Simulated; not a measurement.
# DyRuC: what a guessed cell relaxes into, part 2 of 2

Where does this trial cell of DyRuC go when cell and atoms are let free?

DFT PBE, scalar-relativistic, plane waves, PAW; 4f electrons in the core of a trivalent norm-conserving potential. The steps go on from the part before.

**4. Spin check on a coarse mesh**

Input file input.yaml:

```yaml
crystal:
  lattice:
    - [3.4639688492, 0.0, 0.0]
    - [-1.7319844246, 2.9998850213, 0.0]
    - [0.0, 0.0, 4.5452204255]
  atoms:
    - { symbol: Dy, position: [0.3333333333, 0.6666666667, 0.0] }
    - { symbol: Ru, position: [0.0, 0.0, 0.5], spin: 1.0 }
    - { symbol: C, position: [0.6666666667, 0.3333333333, 0.5] }
basis:
  ecutwfc: 630
kpoints:
  mp_grid: { grid: [6, 6, 4] }
hamiltonian:
  xc: pbe
  pseudopotentials:
    kind: paw
    paw: { Dy: "pseudopotentials/pbe/nc/lanthanide_3plus/Dy.nc.paw" }
scf:
  occupations: { method: gaussian, width: 0.1 }
  lower_state_search: "off"
output:
  forces: true
  stress: true
  eigenvalues: true
  populations: true
magnetization:
  spin_polarized: true
```

Launch:

```sh
$ dft run input.yaml --threads 1 --pin off --max-ram 2560MiB --backend cpu --events-out ev --progress --plain --runs-dir out
```

What it wrote, cut to the lines that bear on the results:

```text
[...]
SCF converged after 14 iterations
Magnetization: -0.0000 μB (15.5000 up, 15.5000 down)
Absolute magnetization: 0.0000 μB (∫|ρ↑−ρ↓|, with the PAW one-centre terms)
Spin contamination: 0.0000 ħ² per cell (⟨S²⟩ above its minimum at these occupations)
Per-site moments (μB) at R_I (Å): [(-7.074579358269028e-7, 1.2487547970581878), (-7.156559636905516e-8, 0.8249683808609577), (-3.252533377624613e-7, 0.8249683808609577)]
Free energy (F): -7310.873636 eV
[...]
E sigma→0 (E₀):  -7310.867585 eV
Entropy (-TS):   -0.012102 eV (-4.034 meV/atom)
Fermi energy:    15.663804 eV
[...]
--- Forces (eV/Å), atoms counted from 1 ---
  atom   1  Dy     0.00000000    -0.00000000     0.00000000
  atom   2  Ru    -0.00000000    -0.00000000     0.00000000
  atom   3  C      0.00000000    -0.00000000     0.00000000
[...]
--- Stress (GPa, compression-positive) ---
        0.020618       0.000000       0.000000
        0.000000       0.020618       0.000000
        0.000000       0.000000       0.105889
  P = ⅓ Tr σ = 0.0490 GPa (0.490 kbar)
--- Band table (eV; the first three rows and the last of 42) ---
  k-point 0 ↑: bands = ["-57.4257", "-31.8304", "-27.6457", "-27.6457", "-27.0927", "-7.7064", "-7.3568", "-7.3568", "3.1298", "9.5616", "9.5616", "11.0285", "12.9179", "13.7237", "13.7237", "16.4001", "17.4452", "17.4452", "18.3023", "20.1060"]
[...]
--- Löwdin populations: 3 sites ---
  site symbol       q [e]    m [muB]
     0     Dy     10.7134    -0.0000
     1     Ru     15.6524    -0.0000
     2      C      4.5288    -0.0000
  spilling = 0.003398 (of n_electrons = 31.000000)
```

Run time: 16 s. Hardware: 1 thread of Intel Xeon at 2.70GHz, shared host; peak memory 0.41 GiB.

By site:

```
atom  Löwdin electrons
 Dy1             10.71
 Ru2             15.65
  C3              4.53
```

The same cell is solved with trial moments on Ru. The largest site moment that stays is 0.00 μB and the cell's total 0.00 μB. The workflow keeps spin only above 0.25 μB on a site, so the next run goes without spin.

**5. Full relaxation**

The end of the coarse run is made exact in the group found at a tolerance of 0.06 Å and reduced to its primitive cell.

Input file input.yaml:

```yaml
crystal:
  lattice:
    - [3.4639688492, 0.0, 0.0]
    - [-1.7319844246, 2.9998850213, 0.0]
    - [0.0, 0.0, 4.5452204255]
  atoms:
    - { symbol: Dy, position: [0.3333333333, 0.6666666667, 0.0] }
    - { symbol: Ru, position: [0.0, 0.0, 0.5] }
    - { symbol: C, position: [0.6666666667, 0.3333333333, 0.5] }
basis:
  ecutwfc: 630
kpoints:
  mp_grid: { grid: [18, 18, 10] }
hamiltonian:
  xc: pbe
  pseudopotentials:
    kind: paw
    paw: { Dy: "pseudopotentials/pbe/nc/lanthanide_3plus/Dy.nc.paw" }
scf:
  occupations: { method: gaussian, width: 0.1 }
output:
  forces: true
  stress: true
  eigenvalues: true
  write_density: true
  write_potential: true
  elf: true
  volumetric_format: npy
relax:
  adjacent_minimum: "off"
  f_tol: 0.01
  max_steps: 80
  cell: { stress_tol: 0.05 }
```

Launch:

```sh
$ dft run input.yaml --threads 1 --pin off --max-ram 2560MiB --backend cpu --events-out ev --progress --plain --runs-dir out
```

What it wrote:

```text
Warning: RAYON_NUM_THREADS=1 ignored (pool sized by the plan → 1); use --threads N
Dy: read from a norm-conserving record beside PAW files; such a site has no one-centre terms, and under a hybrid no exact exchange with its core (scaled_semilocal), whatever hamiltonian.pseudopotentials.frozen_core_exchange says
[... 10 set-up lines as earlier in the session ...]
Crystal: 3 atoms, lattice volume = 47.232 Å³
Basis set: ecut = 630 eV, 1681 PW (Γ), exchange–correlation on 60×60×80 points (8 copies of the dense FFT grid, shifted against one another)
Bands: 20, of which v1, the nominal top of the filled ones, is band 16 counted from 1 (15 counted from 0)
[... 1 set-up line as earlier in the session ...]
Space group: P-6m2 (ITA 187), of the structure as read, at distance tolerance 3.6e-5 Å
k-points: 222 of 3240 (time reversal used)
[... 9 set-up lines as earlier in the session ...]
SCF iter   1: F=—  HF=-7316.216462 eV  |F-HF|=—  |Δ(HF+E_count)|=         —  Δρ=2.13e-1  dr2=4.16e1  ethr=3.10e-3  ⟨swp⟩=5.9  Hψ=20269  notcnv=0
preconditioner: auto → Kerker (q_TF=auto, 2.543 Å⁻¹)  [metal: Δε(μ)=0.003 eV  Ē_g=6.315 eV  σ=0.100 eV  W_gap=0.01  n_scr=20 (ndim 8)  ℏωp=20.9 eV  f_vac=0.000  D(μ)=3.17/eV (n_scr^D=34)]
SCF iter   2: F=—  HF=-7311.731417 eV  |F-HF|=—  |Δ(HF+E_count)|=    4.49e0  Δρ=8.49e-2  dr2=6.25e0  ethr=3.10e-3  ⟨swp⟩=3.2  Hψ=12161  notcnv=0  defer=2
SCF iter   3: F=—  HF=-7310.917819 eV  |F-HF|=—  |Δ(HF+E_count)|=   8.14e-1  Δρ=1.20e-2  dr2=5.25e-2  ethr=3.10e-3  ⟨swp⟩=3.8  Hψ=11230  notcnv=0  defer=14
SCF iter   4: F=—  HF=-7310.918515 eV  |F-HF|=—  |Δ(HF+E_count)|=   6.96e-4  Δρ=2.86e-3  dr2=4.55e-3  ethr=1.69e-4  ⟨swp⟩=2.6  Hψ=9110  notcnv=0  defer=17
SCF iter   5: F=—  HF=-7310.918244 eV  |F-HF|=—  |Δ(HF+E_count)|=   2.71e-4  Δρ=1.30e-3  dr2=9.29e-4  ethr=1.47e-5  ⟨swp⟩=2.3  Hψ=6994  notcnv=0  defer=17
SCF iter   6: F=—  HF=-7310.918190 eV  |F-HF|=—  |Δ(HF+E_count)|=   5.33e-5  Δρ=3.53e-4  dr2=1.23e-4  ethr=3.00e-6  ⟨swp⟩=3.0  Hψ=8843  notcnv=0  defer=17
SCF iter   7: F=—  HF=-7310.918182 eV  |F-HF|=—  |Δ(HF+E_count)|=   8.46e-6  Δρ=8.93e-5  dr2=5.91e-6  ethr=3.96e-7  ⟨swp⟩=2.2  Hψ=6124  notcnv=0  defer=17
SCF iter   8: F=—  HF=-7310.918189 eV  |F-HF|=—  |Δ(HF+E_count)|=   7.29e-6  Δρ=2.43e-5  dr2=5.25e-7  ethr=1.91e-8  ⟨swp⟩=2.7  Hψ=7569  notcnv=0  defer=17
SCF iter   9: F=-7310.918189 eV  HF=-7310.918189 eV  |F-HF|=7.44e-9  |Δ(HF+E_count)|=   6.33e-8  Δρ=6.76e-6  dr2=2.78e-8  ethr=3.23e-10  ⟨swp⟩=16.2  Hψ=41522  notcnv=0
SCF 1 converged in 9 iterations: F = -7310.918189 eV  dr2 = 2.78e-8
relax step   1: F+E_penalty+E_count = -7310.91818896 eV  Δ(F+E_penalty+E_count) = +0.000e0 eV  max|allowed force component| = 4.934e-17 eV/Å  Δτ_max = 0.0000 Å  P = +0.058 GPa  Ω = 47.232 Å³  (9 SCF iters, dr2 threshold 1.00e-7 eV, accepted)
Crystal: 3 atoms, lattice volume = 46.462 Å³
Basis set: ecut = 630 eV, 1657 PW (Γ), exchange–correlation on 60×60×80 points (8 copies of the dense FFT grid, shifted against one another)
[... 2 set-up lines as earlier in the session ...]
iter 1 solved again at ethr=1.20e-5 eV; its pass at ethr=3.10e-3 eV (dr2=3.72e-3 eV) is discarded
SCF iter   1: F=—  HF=-7310.926158 eV  |F-HF|=—  |Δ(HF+E_count)|=         —  Δρ=2.70e-3  dr2=3.86e-3  ethr=1.20e-5  ⟨swp⟩=3.3  Hψ=33569  notcnv=0
preconditioner: auto → Kerker (q_TF=auto, 2.550 Å⁻¹)  [metal: Δε(μ)=0.003 eV  Ē_g=12.108 eV  σ=0.100 eV  W_gap=0.02  n_scr=20 (ndim 8)  ℏωp=25.0 eV  f_vac=0.000  D(μ)=1.75/eV (n_scr^D=20)]
SCF iter   2: F=—  HF=-7310.925563 eV  |F-HF|=—  |Δ(HF+E_count)|=   5.95e-4  Δρ=1.49e-3  dr2=1.35e-3  ethr=1.20e-5  ⟨swp⟩=1.5  Hψ=4772  notcnv=0
SCF iter   3: F=—  HF=-7310.925252 eV  |F-HF|=—  |Δ(HF+E_count)|=   3.11e-4  Δρ=2.68e-4  dr2=4.35e-5  ethr=4.35e-6  ⟨swp⟩=2.7  Hψ=7316  notcnv=0
SCF iter   4: F=—  HF=-7310.925253 eV  |F-HF|=—  |Δ(HF+E_count)|=   1.19e-6  Δρ=8.58e-5  dr2=5.32e-6  ethr=1.40e-7  ⟨swp⟩=2.7  Hψ=7558  notcnv=0
SCF iter   5: F=—  HF=-7310.925253 eV  |F-HF|=—  |Δ(HF+E_count)|=   4.08e-7  Δρ=3.21e-5  dr2=6.66e-7  ethr=1.72e-8  ⟨swp⟩=3.0  Hψ=7854  notcnv=0
SCF iter   6: F=-7310.925253 eV  HF=-7310.925253 eV  |F-HF|=1.54e-9  |Δ(HF+E_count)|=   2.00e-8  Δρ=7.04e-6  dr2=2.89e-8  ethr=9.68e-10  ⟨swp⟩=15.0  Hψ=39061  notcnv=0
SCF 2 converged in 6 iterations: F = -7310.925253 eV  dr2 = 2.89e-8
relax step   2: F+E_penalty+E_count = -7310.92525299 eV  Δ(F+E_penalty+E_count) = -7.064e-3 eV  max|allowed force component| = 1.234e-16 eV/Å  Δτ_max = 0.0000 Å  P = +1.847 GPa  Ω = 46.462 Å³  energy of the carried Pulay correction = +4.057e-4 eV  (6 SCF iters, dr2 threshold 3.00e-7 eV, accepted)
Crystal: 3 atoms, lattice volume = 47.378 Å³
Basis set: ecut = 630 eV, 1727 PW (Γ), exchange–correlation on 60×60×80 points (8 copies of the dense FFT grid, shifted against one another)
iter 1 solved again at ethr=2.84e-4 eV; its pass at ethr=3.10e-3 eV (dr2=8.80e-2 eV) is discarded
SCF iter   1: F=—  HF=-7310.933144 eV  |F-HF|=—  |Δ(HF+E_count)|=         —  Δρ=9.80e-3  dr2=8.67e-2  ethr=2.84e-4  ⟨swp⟩=1.9  Hψ=29663  notcnv=0
preconditioner: auto → Kerker (q_TF=auto, 2.542 Å⁻¹)  [metal: Δε(μ)=0.014 eV  Ē_g=12.001 eV  σ=0.100 eV  W_gap=0.08  n_scr=20 (ndim 8)  ℏωp=24.7 eV  f_vac=0.000  D(μ)=2.07/eV (n_scr^D=20)]
SCF iter   2: F=—  HF=-7310.922649 eV  |F-HF|=—  |Δ(HF+E_count)|=   1.05e-2  Δρ=4.52e-3  dr2=2.00e-2  ethr=2.80e-4  ⟨swp⟩=1.3  Hψ=4828  notcnv=0
SCF iter   3: F=—  HF=-7310.920857 eV  |F-HF|=—  |Δ(HF+E_count)|=   1.79e-3  Δρ=1.75e-3  dr2=1.63e-3  ethr=6.46e-5  ⟨swp⟩=2.1  Hψ=6117  notcnv=0
SCF iter   4: F=—  HF=-7310.920814 eV  |F-HF|=—  |Δ(HF+E_count)|=   4.22e-5  Δρ=1.25e-3  dr2=1.23e-3  ethr=5.27e-6  ⟨swp⟩=2.6  Hψ=8105  notcnv=0
SCF iter   5: F=—  HF=-7310.920712 eV  |F-HF|=—  |Δ(HF+E_count)|=   1.03e-4  Δρ=7.45e-4  dr2=4.50e-4  ethr=3.96e-6  ⟨swp⟩=1.7  Hψ=4876  notcnv=0
SCF iter   6: F=—  HF=-7310.920654 eV  |F-HF|=—  |Δ(HF+E_count)|=   5.82e-5  Δρ=2.19e-4  dr2=3.83e-5  ethr=1.45e-6  ⟨swp⟩=2.0  Hψ=5374  notcnv=0
SCF iter   7: F=—  HF=-7310.920654 eV  |F-HF|=—  |Δ(HF+E_count)|=   4.14e-7  Δρ=3.10e-5  dr2=7.14e-7  ethr=1.24e-7  ⟨swp⟩=2.4  Hψ=6745  notcnv=0
SCF iter   8: F=-7310.920654 eV  HF=-7310.920654 eV  |F-HF|=5.18e-9  |Δ(HF+E_count)|=   1.91e-8  Δρ=3.97e-6  dr2=9.63e-9  ethr=9.68e-10  ⟨swp⟩=15.4  Hψ=40493  notcnv=0
SCF 3 converged in 8 iterations: F = -7310.920654 eV  dr2 = 9.63e-9
  Residual-converged pass: ⟨swp⟩=1.0  Hψ=5331  notcnv=0  max |occ|·‖R‖ = 7.1e-9 eV (tolerance 1.0e-8 eV)  dr2=9.63e-9  dr2_onsite=2.47e-10  max |Δocc| = 8.6e-10
relax step   3: F+E_penalty+E_count = -7310.92065402 eV  Δ(F+E_penalty+E_count) = +4.599e-3 eV  max|allowed force component| = 1.295e-16 eV/Å  Δτ_max = 0.0000 Å  P = -2.312 GPa  Ω = 47.378 Å³  energy of the carried Pulay correction = -3.438e-5 eV  (8 SCF iters, dr2 threshold 3.00e-7 eV, rejected (line search))
[... 15 lines left out ...]
relax step   4: F+E_penalty+E_count = -7310.92890677 eV  Δ(F+E_penalty+E_count) = -3.654e-3 eV  max|allowed force component| = 2.899e-16 eV/Å  Δτ_max = 0.0000 Å  P = -0.072 GPa  Ω = 46.885 Å³  energy of the carried Pulay correction = +2.000e-4 eV  (11 SCF iters, accepted)
[... 10 lines left out ...]
relax step   5: F+E_penalty+E_count = -7310.92892842 eV  Δ(F+E_penalty+E_count) = -2.164e-5 eV  max|allowed force component| = 2.344e-16 eV/Å  Δτ_max = 0.0000 Å  P = -0.007 GPa  Ω = 46.879 Å³  energy of the carried Pulay correction = +2.020e-4 eV  (6 SCF iters, dr2 threshold 3.42e-8 eV, accepted)
Initial wavefunctions: pseudopotential atomic-orbital guess (no wavefunctions were taken with the density)
iter 1 solved again at ethr=5.14e-8 eV; its pass at ethr=3.10e-3 eV (dr2=1.59e-5 eV) is discarded
SCF iter   1: F=—  HF=-7310.928843 eV  |F-HF|=—  |Δ(HF+E_count)|=         —  Δρ=1.22e-4  dr2=1.96e-7  ethr=5.14e-8  ⟨swp⟩=5.9  Hψ=39769  notcnv=0
preconditioner: auto → Kerker (q_TF=auto, 2.547 Å⁻¹)  [metal: Δε(μ)=0.005 eV  Ē_g=12.060 eV  σ=0.100 eV  W_gap=0.03  n_scr=20 (ndim 8)  ℏωp=24.9 eV  f_vac=0.000  D(μ)=1.85/eV (n_scr^D=20)]
SCF iter   2: F=—  HF=-7310.928871 eV  |F-HF|=—  |Δ(HF+E_count)|=   2.73e-5  Δρ=6.20e-5  dr2=5.25e-8  ethr=6.31e-10  ⟨swp⟩=2.9  Hψ=7690  notcnv=0
SCF iter   3: F=—  HF=-7310.928878 eV  |F-HF|=—  |Δ(HF+E_count)|=   7.19e-6  Δρ=1.16e-6  dr2=3.17e-10  ethr=1.69e-10  ⟨swp⟩=2.3  Hψ=7616  notcnv=0
SCF iter   4: F=—  HF=-7310.928878 eV  |F-HF|=—  |Δ(HF+E_count)|=  3.06e-10  Δρ=4.62e-7  dr2=7.71e-11  ethr=1.02e-12  ⟨swp⟩=3.1  Hψ=9236  notcnv=0
iter 5 did not close the SCF: its close was put off for the readings that it lacked (scf_convergence_deferred on its scf_iter line)
SCF iter   5: F=-7310.928878 eV  HF=-7310.928878 eV  |F-HF|=3.64e-12  |Δ(HF+E_count)|=  2.06e-10  Δρ=1.08e-7  dr2=1.17e-11  ethr=1.00e-12  ⟨swp⟩=1.4  Hψ=4740  notcnv=0
iter 6 did not close the SCF: its close was put off for the readings that it lacked (scf_convergence_deferred on its scf_iter line)
SCF iter   6: F=-7310.928878 eV  HF=-7310.928878 eV  |F-HF|=1.82e-12  |Δ(HF+E_count)|=  1.82e-12  Δρ=4.78e-8  dr2=1.14e-12  ethr=1.00e-12  ⟨swp⟩=1.6  Hψ=4881  notcnv=0
iter 7 did not close the SCF: its close was put off for the readings that it lacked (scf_convergence_deferred on its scf_iter line)
SCF iter   7: F=-7310.928878 eV  HF=-7310.928878 eV  |F-HF|=9.09e-13  |Δ(HF+E_count)|=  9.09e-13  Δρ=1.42e-8  dr2=9.98e-14  ethr=1.00e-12  ⟨swp⟩=1.5  Hψ=4731  notcnv=0
iter 8 did not close the SCF: its close was put off for the readings that it lacked (scf_convergence_deferred on its scf_iter line)
SCF iter   8: F=-7310.928878 eV  HF=-7310.928878 eV  |F-HF|=9.09e-13  |Δ(HF+E_count)|=  2.73e-12  Δρ=2.55e-9  dr2=4.39e-15  ethr=1.00e-12  ⟨swp⟩=1.5  Hψ=4692  notcnv=0
SCF iter   9: F=-7310.928878 eV  HF=-7310.928878 eV  |F-HF|=2.73e-12  |Δ(HF+E_count)|=  4.55e-12  Δρ=1.41e-9  dr2=1.09e-15  ethr=1.00e-12  ⟨swp⟩=6.4  Hψ=22572  notcnv=0
SCF 6 converged in 9 iterations: F = -7310.928878 eV  dr2 = 1.09e-15
relax step   6: F+E_penalty+E_count = -7310.92887794 eV  Δ(F+E_penalty+E_count) = +5.047e-5 eV  max|allowed force component| = 1.234e-16 eV/Å  Δτ_max = 0.0000 Å  P = -0.009 GPa  Ω = 46.879 Å³  stress off target by 3.37e-2 GPa  SCF on the basis re-selected at this cell (its energy is not comparable with the rows above)  (9 SCF iters)
basis re-selected at this cell: Δ(F+E_penalty+E_count) = +5.047e-5 eV, ΔP = -0.003 GPa vs the last step (what re-selecting the basis moved, of the pressure what is left beyond the Pulay correction that the steps carried, after the strain that the cell walked since its last selection, with what the two solves' SCF thresholds leave and, on support functions, any second-order correction that the steps lacked; it is no measure of the basis error at this ecutwfc). This SCF's stress stands 3.37e-2 GPa from its target on what of the cell is left free (relax.cell.stress_tol is 5.00e-2 GPa) and its largest allowed force component is 1.23e-16 eV/Å (relax.f_tol is 1.00e-2 eV/Å): within both
SCF converged after 9 iterations
Free energy (F): -7310.928878 eV
Harris-Foulkes:  -7310.928878 eV  (|F-HF|=2.73e-12)
Internal energy: -7310.919606 eV  (E = F + TS)
E sigma→0 (E₀):  -7310.924242 eV
Entropy (-TS):   -0.009272 eV (-3.091 meV/atom)
Fermi energy:    15.747623 eV
--- Per-component energies (eV) ---
  E_band       = -216.362343
  E_kinetic    = 891.323756
  E_local      = -2387.666052  (includes V_loc(G=0)·N_el)
  E_nonlocal   = 394.313400
  E_hartree    = 807.241156
  E_xc         = -537.038375
  E_vxc        = -500.578246  (∫ρ·V_xc dr)
  E_paw        = -3559.720843  (= ΣΔE_a)
  E_vpaw       = -228.237584  (= ΣTr[D̂ρ^β])
  E_aug_tail   = 0.000071  (compensation charges beyond the density's cutoff)
  E_ewald      = -2919.372718
  E_smearing   = -0.009272  (= −TS)
  E_closure    = -0.000000  (closes the sum)
  Σ components = -7310.928878   (vs F -7310.928878, Δ=0.00e0)
--- Forces (eV/Å), atoms counted from 1 ---
  atom   1  Dy    -0.00000000    -0.00000000     0.00000000
  atom   2  Ru    -0.00000000    -0.00000000     0.00000000
  atom   3  C     -0.00000000    -0.00000000     0.00000000
  max |Σ_I F_I| component: 8.14e-16 eV/Å
--- Stress (GPa, compression-positive) ---
        0.002963       0.000000       0.000000
        0.000000       0.002963       0.000000
        0.000000       0.000000      -0.033729
  P = ⅓ Tr σ = -0.0093 GPa (-0.093 kbar)
--- Band table (eV; the first three rows and the last of 222) ---
  k-point 0: bands = ["-57.1985", "-31.7393", "-27.3986", "-27.3986", "-26.9156", "-7.5906", "-7.3068", "-7.3068", "3.3754", "9.8713", "9.8713", "11.1480", "13.2267", "13.8326", "13.8326", "16.6629", "17.4576", "17.4576", "18.4611", "20.1592"]
  k-point 1: bands = ["-57.1985", "-31.7397", "-27.3986", "-27.3986", "-26.9147", "-7.6012", "-7.3068", "-7.3068", "3.4250", "9.8587", "9.8587", "11.0815", "13.2624", "13.8103", "13.8103", "16.6814", "17.5104", "17.5104", "18.4962", "20.2291"]
  k-point 2: bands = ["-57.1985", "-31.7408", "-27.3986", "-27.3986", "-26.9124", "-7.6283", "-7.3066", "-7.3066", "3.5580", "9.8269", "9.8269", "10.8931", "13.3968", "13.7461", "13.7461", "16.6610", "17.6917", "17.6917", "18.6459", "20.3524"]
  k-point 221: bands = ["-57.1941", "-31.6874", "-27.4521", "-27.4455", "-26.9076", "-7.7470", "-7.7214", "-7.5319", "4.8383", "10.9474", "10.9618", "12.6859", "12.7350", "13.0498", "13.4378", "15.2877", "16.0032", "16.3559", "19.5568", "20.2082"]
--- Relaxed structure (5 steps of the walk, 4 accepted, 1 SCFs on fresh bases) ---
  F+E_penalty+E_count = -7310.92887794 eV   max|allowed force component| = 1.234e-16 eV/Å   (the final SCF, on the basis selected at the relaxed cell)
  cell:  # Å, volume = 46.8789 Å³
    - [3.4965263321100624, -3.69119180906627e-34, 0.0]
    - [-1.7482631660550312, 3.0280806286085395, 0.0]
    - [0.0, 0.0, 4.4276466099909575]
  atoms:
    - { symbol: Dy, position: [0.33333333333333337, 0.6666666666666667, 0.0] }
    - { symbol: Ru, position: [-8.228956916301171e-35, -2.1400041787207806e-34, 0.5000000000000001] }
    - { symbol: C, position: [0.6666666666666667, 0.33333333333333337, 0.5000000000000001] }
```

It took 5.1 min on 1 thread of Intel Xeon at 2.70GHz, shared host; peak memory 0.68 GiB.

Step by step:

```
step  E - E(step 1) (eV/cell)  largest force component (eV/Å)  pressure (GPa)  volume (Å³)
   1                   0.0000                          0.0000            0.06        47.23
   2                  -0.0071                          0.0000            1.85        46.46
   3                  -0.0025                          0.0000           -2.31        47.38
   4                  -0.0107                          0.0000           -0.07        46.88
   5                  -0.0107                          0.0000           -0.01        46.88
   6                  -0.0107                          0.0000           -0.01        46.88
```

Step 1 is the start. Step 6 repeats the geometry before it on a plane-wave basis chosen anew for that cell, so its energy need not be comparable with the rows above. Step 3 was tried and not accepted.

|  | before | after | change |
| --- | --- | --- | --- |
| a (Å) | 3.464 | 3.497 | +0.9 % |
| b (Å) | 3.464 | 3.497 | +0.9 % |
| c (Å) | 4.545 | 4.428 | -2.6 % |
| volume (Å³/atom) | 15.74 | 15.63 | -0.7 % |
| shortest distance (Å) | 2.000 | 2.019 | +0.9 % |
| space group (0.01 Å) | P-6m2 | P-6m2 | same |

Forces and stress were held to the start's 12 operations: a distortion of lower symmetry was not tested.

Density in a lattice plane of the grid's cell (edges 3.50 and 3.50 Å, at 0.500 of the third edge), which holds Ru and C.

Ten even steps from ' ' (0.10 e/Å³) to '@' (10.12 e/Å³):
```
@@%%##++--..                        ..--++##@@@@
%%**++--..                          ::--++##%%%%
++==::..                          ..::--++******
--::..                              ..::--====--
..                                  ....::::::..
                                      ........  
                                                
                                                
                                    ....        
                                ..........      
                              ............      
                          ................      
                        ..................      
                        ..................      
....::::::....        ..................        
----====--::....      ................      ..::
++******==--::..        ........        ....::==
%%%%%%##++--::..                      ....--++**
@@@@%%##++--..                        ..--++##%%
@@@@%%##==::..                      ..::==##%%@@
```
Columns run along the first of these edges and rows up along the second, over one cell in 24 and 20 even steps from the bottom left corner. Atoms in the plane (fractional): Ru at (1.00, 1.00), C at (0.67, 0.33).

ELF in the same plane.

Ten even steps from '0' (0.06) to '9' (0.80):
```
467874212344443212478754
777642111233321113578766
776421111222211113578777
653211111111111113467776
321111111111111112345554
211111111111111112334433
322211111111222334445443
543221111122334567777765
653221111223467899999987
653211111235689999999998
642111111346899876678998
531111112368997422368987
321111112479974100379975
222332222579973103689853
345554333689974346898643
677776433689987689986445
788876543689998999754457
767777533579999986434677
445776433568888753346775
136775322456665422357763
```
Columns run along the first of these edges and rows up along the second, over one cell in 24 and 20 even steps from the bottom left corner. Atoms in the plane (fractional): Ru at (1.00, 1.00), C at (0.67, 0.33).

Both are smooth fields of the valence electrons: close to the nuclei they are not physical.

Maxima of ELF outside the ion cores: 0.81 on the C–Ru line, 0.7 Å from C; 0.53 between the atoms, 1.8 Å from Ru.

**6. What came out**

What follows sums up all 2 parts. Changes of volume or cell count from the first structure of part 1.

```
                              quantity                                                                       value
symmetry at the end (tolerance 0.05 Å)                                                 space group P-6m2 (No. 187)
                     conventional cell  a = 3.497 Å, b = 3.497 Å, c = 4.428 Å, α = 90.00°, β = 90.00°, γ = 120.00°
                                volume                                                               15.63 Å³/atom
              energy over the elements                                                               -0.05 eV/atom
                       gap on the mesh                                                                none (metal)
```

**Reading.** The space group P-6m2 (No. 187) is kept, and the volume per atom shrinks by 15.2 % from the first guess. The formation energy of this structure is too near zero to say whether it is bound against the elements. No finished test with a distortion of lower symmetry is shown, so the end may be a saddle point. Spin-orbit coupling is left out for Dy. The lanthanide's 4f electrons sit in the core of its potential, so it is trivalent by construction and shows no f bands or moments. Other magnetic orders were not searched.

